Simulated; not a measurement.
# W3N4: Ge on a W site, part 2 of 3

Aim: put Ge on a W site into a supercell of W3N4, relax it, and see where its spin, its levels and any extra charge sit.

DFT PBE, scalar-relativistic, plane waves, PAW. The steps go on from the part before.

**4. The neutral defect**

input.yaml reads:

```yaml
crystal:
  lattice:
    - [8.244, 0.0, 0.0]
    - [0.0, 8.244, 0.0]
    - [0.0, 0.0, 8.244]
  atoms:
    - { symbol: Ge, position: [0.2588393515, 0.2440907996, -0.0042222831], spin: 0.2 }
    - { symbol: W, position: [0.239279502, 0.2324052688, 0.4983709175] }
    - { symbol: W, position: [0.2400036799, 0.747857796, 0.0206444289] }
    - { symbol: W, position: [0.2415464471, 0.7290693429, 0.5207330653] }
    - { symbol: W, position: [0.7576989221, 0.2600570121, 0.0191306008] }
    - { symbol: W, position: [0.7379622515, 0.2604259227, 0.5195578457] }
    - { symbol: W, position: [0.7411879686, 0.7601318674, 0.0187248045] }
    - { symbol: W, position: [0.7408002992, 0.7605973203, 0.5185953152] }
    - { symbol: W, position: [0.012002753, 0.2512741961, 0.2459286364] }
    - { symbol: W, position: [0.0160016818, 0.2482186542, 0.7385640706] }
    - { symbol: W, position: [0.0163454702, 0.7507269054, 0.2430716469] }
    - { symbol: W, position: [0.0156754265, 0.7481616794, 0.7420317489] }
    - { symbol: W, position: [0.5204001186, 0.2668335013, 0.2369564487] }
    - { symbol: W, position: [0.5183117089, 0.2654506759, 0.7424771197] }
    - { symbol: W, position: [0.5184388952, 0.7672124369, 0.2426752099] }
    - { symbol: W, position: [0.517891737, 0.7663434725, 0.7433814643] }
    - { symbol: W, position: [0.2401787145, 0.0009012918, 0.2442862245] }
    - { symbol: W, position: [0.2410705183, 0.0051023036, 0.7374419427] }
    - { symbol: W, position: [0.2415264377, 0.5076580241, 0.2361177182] }
    - { symbol: W, position: [0.2428198787, 0.5057461201, 0.7417397275] }
    - { symbol: W, position: [0.7383302201, -0.0175781188, 0.2426193069] }
    - { symbol: W, position: [0.7376713655, -0.0180966369, 0.7432654887] }
    - { symbol: W, position: [0.7406063575, 0.4822290072, 0.2423884106] }
    - { symbol: W, position: [0.7383568017, 0.4820319609, 0.7429003524] }
    - { symbol: "N", position: [0.265874065, 0.2530555777, 0.2330958781], spin: 0.2 }
    - { symbol: "N", position: [0.2665330848, 0.2528342869, 0.7592917797], spin: 0.2 }
    - { symbol: "N", position: [0.2693070029, 0.752399402, 0.2758616138] }
    - { symbol: "N", position: [0.2679526115, 0.7547863582, 0.7737784364] }
    - { symbol: "N", position: [0.7648218995, 0.230462219, 0.2734177792] }
    - { symbol: "N", position: [0.767528716, 0.2312372348, 0.771105248] }
    - { symbol: "N", position: [0.7674807414, 0.7315051047, 0.2694069506] }
    - { symbol: "N", position: [0.767481023, 0.7315276916, 0.769413889] }
    - { symbol: "N", position: [0.2447377434, 0.0039398908, -0.0064731273], spin: 0.2 }
    - { symbol: "N", position: [0.2420026469, -0.0168682746, 0.4923310921] }
    - { symbol: "N", position: [0.2451520413, 0.4953207904, -0.0072323002], spin: 0.2 }
    - { symbol: "N", position: [0.2436254624, 0.485906478, 0.4908943736] }
    - { symbol: "N", position: [0.7481162227, 0.0077237728, -0.0054540661] }
    - { symbol: "N", position: [0.7434629885, 0.006849965, 0.4947229186] }
    - { symbol: "N", position: [0.7502038167, 0.5076275939, -0.0058211453] }
    - { symbol: "N", position: [0.7436552686, 0.50673044, 0.4940458635] }
    - { symbol: "N", position: [0.0095828175, 0.250916282, -0.0041456773], spin: 0.2 }
    - { symbol: "N", position: [-0.0129336116, 0.2481072084, 0.4944070536] }
    - { symbol: "N", position: [-0.0064594574, 0.7512519784, -0.0062079254] }
    - { symbol: "N", position: [-0.0069878504, 0.746879126, 0.4938902935] }
    - { symbol: "N", position: [0.5011769077, 0.2571193223, -0.0063331346], spin: 0.2 }
    - { symbol: "N", position: [0.4888363589, 0.2535380908, 0.4923518306] }
    - { symbol: "N", position: [0.4924033029, 0.7572036851, -0.0050889837] }
    - { symbol: "N", position: [0.4920258993, 0.7535887836, 0.4951991934] }
    - { symbol: "N", position: [-0.0094439551, 0.000621723, 0.2476621992] }
    - { symbol: "N", position: [-0.0090173215, -0.0005271139, 0.7433348299] }
    - { symbol: "N", position: [-0.0077711584, 0.5026939128, 0.248505229] }
    - { symbol: "N", position: [-0.0081711464, 0.4998275122, 0.7446947635] }
    - { symbol: "N", position: [0.4911098985, 0.0123114729, 0.2456758537] }
    - { symbol: "N", position: [0.490877228, 0.0120491053, 0.7447207719] }
    - { symbol: "N", position: [0.4927694662, 0.5116371343, 0.2441890285] }
    - { symbol: "N", position: [0.4923461331, 0.5123180848, 0.7461227757] }
magnetization:
  spin_polarized: true
basis:
  ecutwfc: 420
  fft_grid_basis: typed
kpoints:
  mp_grid: { grid: [2, 2, 2] }
hamiltonian:
  xc: pbe
  pseudopotentials: { kind: paw }
scf:
  occupations: { method: gaussian, width: 0.05 }
output:
  forces: true
  stress: false
  eigenvalues: true
  bader: true
  write_density: true
  volumetric_format: npy
  populations: true
```

Command:

```console
$ dft run input.yaml --threads 8 --pin off --max-ram 16384MiB --backend cpu --events-out ev --progress --plain --runs-dir out
```

The log of the run:

```text
Warning: RAYON_NUM_THREADS=8 ignored (pool sized by the plan → 8); use --threads N
[... 10 set-up lines as earlier in the session ...]
Crystal: 56 atoms, lattice volume = 560.291 Å³
Basis set: ecut = 420 eV, 11019 PW (Γ), exchange–correlation on 120×120×120 points (8 copies of the dense FFT grid, shifted against one another)
Bands: 305, of which v1, the nominal top of the filled ones, is band 248 counted from 1 (247 counted from 0)
[... 2 set-up lines as earlier in the session ...]
Magnetic group: BNS 1.1 (UNI 1), of the structure as read, at distance tolerance 8.2e-5 Å
k-points: 8
[... 7 set-up lines as earlier in the session ...]
Initial density: superposition of atomic densities (chi_scale 0.1, normalization cell, long waves kept (reshape's long-wave potential 0.13 eV rms))
Starting moments: Σ|m| = 1.4 μB on 7 of 56 sites
[... 2 set-up lines as earlier in the session ...]
SCF iter   1: F=—  HF=-255441.835813 eV  |F-HF|=—  |Δ(HF+E_count)|=         —  Δρ=7.78e-2 (↑7.65e-2 ↓7.78e-2)  dr2=1.52e2  dr2_m=1.18e-1  M=0.026 μB ∫|m|=0.154 μB  β_m=0.30  ethr=3.10e-3  ⟨swp⟩=6.6  Hψ=17965  notcnv=0  defer=297
Mixer restart at iter 1: flushing history
preconditioner: auto → Resta (q_TF=auto, 2.673 Å⁻¹)  ε∞=6.9  [insulator: Δε(μ)=0.057 eV  Ē_g=11.449 eV  σ=0.050 eV  W_gap=0.58  n_scr=178 (ndim 8)  ℏωp=27.7 eV  f_vac=0.000  D(μ)=9.81/eV (n_scr^D=56)  ε∞_Penn≈6.9]
spin=Collinear: Resta preconditioning applied to the charge; magnetization (m = ρ↑ − ρ↓) channel mixes plain (no charge-response kernel on spin).
SCF iter   2: F=—  HF=-255425.937876 eV  |F-HF|=—  |Δ(HF+E_count)|=    1.59e1  Δρ=3.65e-2 (↑3.48e-2 ↓3.65e-2)  dr2=2.97e1  dr2_m=6.06e-2  M=0.025 μB ∫|m|=0.131 μB  β_m=0.41  ethr=3.10e-3  ⟨swp⟩=3.0  Hψ=8262  notcnv=0  defer=776
[... 1 line left out ...]
spin=Collinear: Kerker preconditioning applied to the charge; magnetization (m = ρ↑ − ρ↓) channel mixes plain (no charge-response kernel on spin).
[... 10 lines left out ...]
SCF iter  13: F=—  HF=-255436.680213 eV  |F-HF|=—  |Δ(HF+E_count)|=   3.16e-7  Δρ=5.17e-6 (↑5.15e-6 ↓5.17e-6)  dr2=1.26e-6  dr2_m=2.32e-11  M=0.000 μB ∫|m|=0.000 μB  β_m=0.86  ethr=9.30e-10  ⟨swp⟩=2.0  Hψ=7378  notcnv=0  defer=770
SCF iter  14: F=—  HF=-255436.680213 eV  |F-HF|=—  |Δ(HF+E_count)|=   2.21e-8  Δρ=2.20e-6 (↑2.19e-6 ↓2.20e-6)  dr2=1.94e-7  dr2_m=6.41e-12  M=0.000 μB ∫|m|=0.000 μB  β_m=0.93  ethr=2.54e-10  ⟨swp⟩=2.0  Hψ=7359  notcnv=0  defer=770
SCF iter  15: F=-255436.680213 eV  HF=-255436.680213 eV  |F-HF|=4.73e-8  |Δ(HF+E_count)|=   3.15e-8  Δρ=1.21e-6 (↑1.21e-6 ↓1.21e-6)  dr2=7.72e-8  dr2_m=3.19e-13  M=0.000 μB ∫|m|=0.000 μB  ethr=2.02e-11  ⟨swp⟩=12.0  Hψ=23490  notcnv=0
SCF 1 converged in 15 iterations: F = -255436.680213 eV  dr2 = 7.72e-8
WARN: the starting moments were not kept: the SCF closed with an absolute magnetisation of 3.2e-6 μB, where they sum to 1.4 μB in size (7 sites). That is at most 0.1 of that sum. Measured as dr2_m measures the in/out step, that magnetisation stands 1.9e-13 eV from none, at or under the dr2_threshold of 1.0e-7 eV: it is no larger than a step whose dr2_m would equal this threshold. The system may hold no moment; this SCF shows only that its start led to no more than that. To try another start: raise the starting moments (crystal.atoms[].spin, magnetization.per_species, magnetization.initial_magnetization, or on a non-collinear deck that types none of these the spinor_matrix: blocks that start its atoms; where the total moment is fixed, keep their sum and leave initial_magnetization as it is; typed ones take the place of any that the run laid by itself, positive ones on a crystal's lanthanoids without a Hubbard term where scf.initial_density.shell_occupations: [] is typed) or, if the notice of its spin-set hold's release reads "site moments contracting" or "site moments show no strong build", lengthen the hold (scf.mixing.spin_hold: { on: { confirm: 4 } }). Each may lead to a state that holds a moment. A second SCF, from the converged charge density, with the starting moments and any scf.initial_density.shell_occupations laid on it anew, would have followed, and was not run: the deck does not ask for one (magnetization.retry_lost_moments is false, the default). To let it run, set magnetization.retry_lost_moments: true and run the deck again, where that key's refused combinations let it; where memory then withholds it, that run's warning says so.
SCF converged after 15 iterations
Magnetization: 0.0000 μB (248.0000 up, 248.0000 down)
Absolute magnetization: 0.0000 μB (∫|ρ↑−ρ↓|, with the PAW one-centre terms)
Spin contamination: 0.0000 ħ² per cell (⟨S²⟩ above its minimum at these occupations)
Per-site moments (μB) at R_I (Å): [(-9.486392282189642e-9, 0.8051805733217019), (1.5878475497142988e-7, 0.8479914356715017), (1.226218934142097e-8, 0.8431736460045773), (5.564854496131397e-8, 0.8331443195786257), (5.399217174705038e-8, 0.8465498578839505), (1.0320138790711958e-7, 0.8422991096652825), (1.5079065864053642e-7, 0.8463067378505628), (-3.8741005450828805e-9, 0.8413935638261866), (-2.6407426518896004e-9, 0.8487137156173454), (-4.64712206509181e-8, 0.8361029861904614), (6.986637795909934e-8, 0.8476525226368591), (7.678165529064689e-9, 0.8473656321805328), (-3.197822258691232e-8, 0.830578521248103), (-4.74638383553045e-9, 0.8442316155510426), (-2.6210937316613827e-9, 0.8387233950572578), (2.0192113642371857e-8, 0.8406062561812121), (-3.340644536108473e-8, 0.845698243721329), (-2.9801854080423523e-8, 0.8368840342472952), (-4.693108831366483e-8, 0.8287027775910825), (-8.646563522809679e-8, 0.8489765698975105), (5.253746267886579e-9, 0.8468958003115168), (4.524133904263811e-8, 0.8455128624941685), (5.324238656605619e-8, 0.8487412335636215), (9.27309829270728e-9, 0.8429832206574294), (1.6207850366995193e-8, 0.8079658436611094), (2.1254982837876155e-8, 0.8051805733217019), (-1.146516044390728e-9, 0.8418031947730169), (-2.1629074098125135e-9, 0.8451964181202593), (-2.8116207911943027e-9, 0.848148266013374), (-4.457449255194096e-9, 0.8497800451827907), (-5.533178903264562e-9, 0.8535338787339369), (-8.495541542079913e-9, 0.851025372039298), (7.327838981976112e-8, 0.8181117273007966), (-2.082040216907301e-8, 0.8368840342472952), (8.652965071308031e-8, 0.8287027775910825), (-3.383841824843992e-8, 0.8331443195786257), (-2.662316508103307e-8, 0.8463067378505628), (-2.13178702703245e-8, 0.8413935638261866), (-4.814042550824525e-8, 0.8465498578839505), (-1.1614126067853213e-8, 0.8422991096652825), (7.125271588882924e-8, 0.847952011492709), (-1.3673767753927351e-8, 0.8361029861904614), (-5.1943512433427495e-8, 0.8431736460045773), (5.615206802411458e-9, 0.8473656321805328), (6.104499254678685e-8, 0.8253265402245596), (-4.862326360650507e-8, 0.8519388468283955), (-3.1011652988747636e-8, 0.8478818406963753), (-1.5148517000296502e-9, 0.8496601656233781), (-2.778197618837598e-9, 0.8489574931459101), (4.831890454711812e-9, 0.8503200566815019), (-1.4574867412441828e-8, 0.8476525226368591), (1.5539421543610776e-8, 0.8484305482616394), (6.1303550757415405e-9, 0.8387233950572578), (2.181151765904276e-9, 0.8406062561812121), (5.2189353237079e-9, 0.8381383438282386), (2.2904904097384015e-8, 0.8429832206574294)]
Free energy (F): -255436.680213 eV
Harris-Foulkes:  -255436.680213 eV  (|F-HF|=4.73e-8)
Internal energy: -255436.663602 eV  (E = F + TS)
E sigma→0 (E₀):  -255436.671907 eV
Entropy (-TS):   -0.016611 eV (-0.297 meV/atom)
Fermi energy:    19.722796 eV
--- Per-component energies (eV) ---
  E_band       = -1685.670832
  E_kinetic    = 14836.533116
  E_local      = -24154.568736  (includes V_loc(G=0)·N_el)
  E_nonlocal   = 1882.747601
  E_hartree    = 8812.522499
  E_xc         = -8185.250282
  E_vxc        = -8065.047543  (∫ρ·V_xc dr)
  E_paw        = -203039.216806  (= ΣΔE_a)
  E_vpaw       = -3810.388125  (= ΣTr[D̂ρ^β])
  E_aug_tail   = 0.002508  (compensation charges beyond the density's cutoff)
  E_ewald      = -45589.433501
  E_smearing   = -0.016611  (= −TS)
  E_closure    = -0.000000  (closes the sum)
  Σ components = -255436.680213   (vs F -255436.680213, Δ=0.00e0)
--- Forces (eV/Å), atoms counted from 1 ---
  atom   1  Ge     0.00432757     0.03258311    -0.00842340
  atom   2  W      0.00359599    -0.01693168     0.02670677
  atom   3  W      0.01124795     0.03506653    -0.01206836
  atom   4  W      0.01101156     0.01942941    -0.01908819
  atom   5  W      0.00551361    -0.00565838    -0.00452206
  atom   6  W     -0.00991548    -0.00267840    -0.03468168
  atom   7  W     -0.01231801    -0.01252806    -0.02555443
  atom   8  W     -0.01207647    -0.00344455    -0.00764653
  atom   9  W     -0.02028181     0.01844225    -0.00668763
  atom  10  W     -0.00262919    -0.01259575    -0.01081039
  atom  11  W     -0.02108165     0.01156893     0.00185507
  atom  12  W     -0.01571167    -0.02194981     0.01230752
  atom  13  W      0.01936418     0.00005915     0.00060752
  atom  14  W     -0.01085063    -0.00481268     0.03299283
  atom  15  W     -0.00192029    -0.01212360     0.01297299
  atom  16  W      0.01013671    -0.01372291     0.00273824
  atom  17  W     -0.01470532    -0.02949001    -0.03498696
  atom  18  W     -0.01669291    -0.00271061    -0.00808670
  atom  19  W     -0.01181249    -0.00080356    -0.00111027
  atom  20  W     -0.02174205    -0.01061753     0.02405690
  atom  21  W      0.01583298     0.01516031     0.01119121
  atom  22  W      0.02307629    -0.00469459     0.00860620
  atom  23  W      0.01588039    -0.00144578     0.00021829
  atom  24  W      0.01586955     0.00657240     0.01351853
  atom  25  N     -0.00191246    -0.00414506     0.00945572
  atom  26  N      0.00728613     0.00690379     0.02142125
  atom  27  N      0.00382627    -0.00427808     0.00024555
  atom  28  N      0.00555297    -0.00747349     0.00740784
  atom  29  N     -0.00211389     0.00048670    -0.00407330
  atom  30  N      0.00927404     0.01959637    -0.01276143
  atom  31  N     -0.00154327     0.00394610    -0.00543712
  atom  32  N      0.00220154     0.01628477    -0.00079513
  atom  33  N     -0.00160584    -0.01211644     0.00795097
  atom  34  N      0.00804703     0.01933291    -0.00019405
  atom  35  N      0.00301709    -0.01972662    -0.00884338
  atom  36  N      0.00225477     0.01855775    -0.01199812
  atom  37  N     -0.00046868     0.00297937     0.00309456
  atom  38  N      0.00294462    -0.00523324    -0.00679511
  atom  39  N      0.00345549    -0.00006653     0.00522138
  atom  40  N      0.00348081    -0.00038351     0.00075051
  atom  41  N     -0.01140188    -0.00220605     0.00106789
  atom  42  N     -0.00041380    -0.00832581     0.00687715
  atom  43  N      0.00106578    -0.00208392    -0.00151147
  atom  44  N      0.00520571    -0.00149272     0.00797278
  atom  45  N     -0.00183446    -0.00399787    -0.00038780
  atom  46  N      0.00104738     0.00119196    -0.00829378
  atom  47  N      0.00328765    -0.00123184     0.00187282
  atom  48  N      0.00040005     0.00328906    -0.00005611
  atom  49  N      0.00324673    -0.00786192     0.00923728
  atom  50  N      0.00453063     0.01341875     0.00060278
  atom  51  N     -0.00058836    -0.00763536    -0.00170422
  atom  52  N      0.00921788     0.01372020    -0.00346630
  atom  53  N     -0.00494713     0.00163502     0.00733751
  atom  54  N     -0.01010481    -0.00843438     0.00135708
  atom  55  N     -0.00195862    -0.00042446     0.00281330
  atom  56  N     -0.00463819    -0.00687349    -0.00251999
  max |Σ_I F_I| component: 7.00e-5 eV/Å
--- Band table (eV; the first three rows and the last of 16) ---
[... 4 lines left out ...]
--- Löwdin populations: 56 sites ---
  site symbol       q [e]    m [muB]
     0     Ge     12.9493    -0.0000
     1      W     13.0052     0.0000
     2      W     12.9906     0.0000
     3      W     12.9826     0.0000
     4      W     12.9858     0.0000
     5      W     12.9806     0.0000
     6      W     12.9973     0.0000
     7      W     12.9887    -0.0000
     8      W     12.9898    -0.0000
     9      W     12.9725    -0.0000
    10      W     12.9923     0.0000
    11      W     12.9844     0.0000
    12      W     12.9671    -0.0000
    13      W     12.9925    -0.0000
    14      W     12.9956    -0.0000
    15      W     12.9997     0.0000
    16      W     12.9875    -0.0000
    17      W     12.9824    -0.0000
    18      W     12.9747    -0.0000
    19      W     12.9913    -0.0000
    20      W     13.0044     0.0000
    21      W     13.0106     0.0000
    22      W     13.0037     0.0000
    23      W     13.0040     0.0000
    24      N      5.7343     0.0000
    25      N      5.6908     0.0000
    26      N      5.6416    -0.0000
    27      N      5.6585    -0.0000
    28      N      5.6409    -0.0000
    29      N      5.6579    -0.0000
    30      N      5.6564    -0.0000
    31      N      5.6559    -0.0000
    32      N      5.7460     0.0000
    33      N      5.6758    -0.0000
    34      N      5.6957     0.0000
    35      N      5.6954    -0.0000
    36      N      5.6953    -0.0000
    37      N      5.6961    -0.0000
    38      N      5.6958    -0.0000
    39      N      5.6972    -0.0000
    40      N      5.7339     0.0000
    41      N      5.6743    -0.0000
    42      N      5.6920    -0.0000
    43      N      5.6945     0.0000
    44      N      5.7153     0.0000
    45      N      5.7112    -0.0000
    46      N      5.6989    -0.0000
    47      N      5.7016    -0.0000
    48      N      5.6965    -0.0000
    49      N      5.6950     0.0000
    50      N      5.6920    -0.0000
    51      N      5.6983     0.0000
    52      N      5.6931     0.0000
    53      N      5.6878    -0.0000
    54      N      5.6975     0.0000
    55      N      5.6903     0.0000
  spilling = 0.004358 (of n_electrons = 496.000000)
--- Bader charges: 56 sites ---
  site symbol  charge [e]  shift [e]    m [muB]
     0     Ge      1.9467     0.0133     0.0000
     1      W      1.8677     0.0017     0.0000
     2      W      1.8871     0.0013     0.0000
     3      W      1.9292     0.0007     0.0000
     4      W      1.9015     0.0013     0.0000
     5      W      1.9316     0.0009     0.0000
     6      W      1.9177     0.0011     0.0000
     7      W      1.9263     0.0010     0.0000
     8      W      1.9753     0.0008     0.0000
     9      W      1.9779     0.0007     0.0000
    10      W      1.9404     0.0009     0.0000
    11      W      1.9579     0.0009     0.0000
    12      W      1.9417     0.0005     0.0000
    13      W      1.8995     0.0011     0.0000
    14      W      1.8998     0.0009     0.0000
    15      W      1.9010     0.0010     0.0000
    16      W      1.9795     0.0008     0.0000
    17      W      1.9778     0.0007     0.0000
    18      W      1.9887     0.0005     0.0000
    19      W      1.9522     0.0010     0.0000
    20      W      1.8970     0.0010     0.0000
    21      W      1.8896     0.0011     0.0000
    22      W      1.8947     0.0011     0.0000
    23      W      1.8987     0.0011     0.0000
    24      N     -1.6567     0.0011     0.0000
    25      N     -1.6325     0.0015     0.0000
    26      N     -1.5988     0.0014     0.0000
    27      N     -1.6109     0.0016     0.0000
    28      N     -1.5868     0.0013     0.0000
    29      N     -1.5914     0.0016     0.0000
    30      N     -1.5848     0.0016     0.0000
    31      N     -1.5867     0.0016     0.0000
    32      N     -1.4125     0.0019     0.0000
    33      N     -1.3926     0.0002     0.0000
    34      N     -1.3726     0.0013     0.0000
    35      N     -1.3977     0.0004     0.0000
    36      N     -1.3894     0.0004     0.0000
    37      N     -1.3867     0.0004     0.0000
    38      N     -1.3890     0.0005     0.0000
    39      N     -1.3873     0.0004     0.0000
    40      N     -1.3983     0.0010     0.0000
    41      N     -1.3836     0.0002     0.0000
    42      N     -1.3858     0.0004     0.0000
    43      N     -1.3846     0.0005     0.0000
    44      N     -1.3944     0.0021     0.0000
    45      N     -1.3984     0.0007     0.0000
    46      N     -1.3901     0.0005     0.0000
    47      N     -1.3879     0.0005     0.0000
    48      N     -1.4041     0.0005     0.0000
    49      N     -1.3985     0.0006     0.0000
    50      N     -1.4026     0.0004     0.0000
    51      N     -1.4007     0.0006     0.0000
    52      N     -1.3913     0.0003     0.0000
    53      N     -1.3924     0.0002     0.0000
    54      N     -1.3943     0.0003     0.0000
    55      N     -1.3962     0.0002     0.0000
  estimated error of the sums over rays = 6.5e-4 e
```

Wall time 4.9 min (8 threads of Arm Neoverse N1, shared host); peak memory 6.4 GiB.

Density of the defect cell less that of the perfect one in a lattice plane of the grid's cell (edges 8.24 and 8.24 Å, at 0.248 of the third edge), which holds Ge and W and N.

Ten even steps from '0' (-2.41 e/Å³) to '9' (35.25 e/Å³):
```
000000110000000000000000
000000000000000000000000
000000000000000000000000
000000000000000000000000
000000000000000000000000
001000000000001000000000
000000000000000000000000
000000000000000000000000
000000000000000010000000
000000000000000000000000
000000000000000000000000
000000000000000000000000
000000000000000000000000
000000000000000000000000
000000000000000000000000
000000000000001000000000
000000000000000000000000
000000000000000000000000
000000000000000000000000
000001950000000000000000
```
Columns run along the first of these edges and rows up along the second, over one cell in 24 and 20 even steps from the bottom left corner. Atoms in the plane (fractional): Ge at (0.26, 1.00), W at (0.24, 0.50), W at (0.76, 0.02), W at (0.74, 0.52), W at (0.01, 0.25), W at (0.02, 0.74), W at (0.52, 0.74), N at (0.27, 0.23), N at (0.27, 0.76), N at (0.76, 0.27), N at (0.77, 0.77), N at (0.01, 1.00), N at (0.99, 0.49), N at (0.50, 0.99), N at (0.49, 0.49).

[end of part 2 of 3]
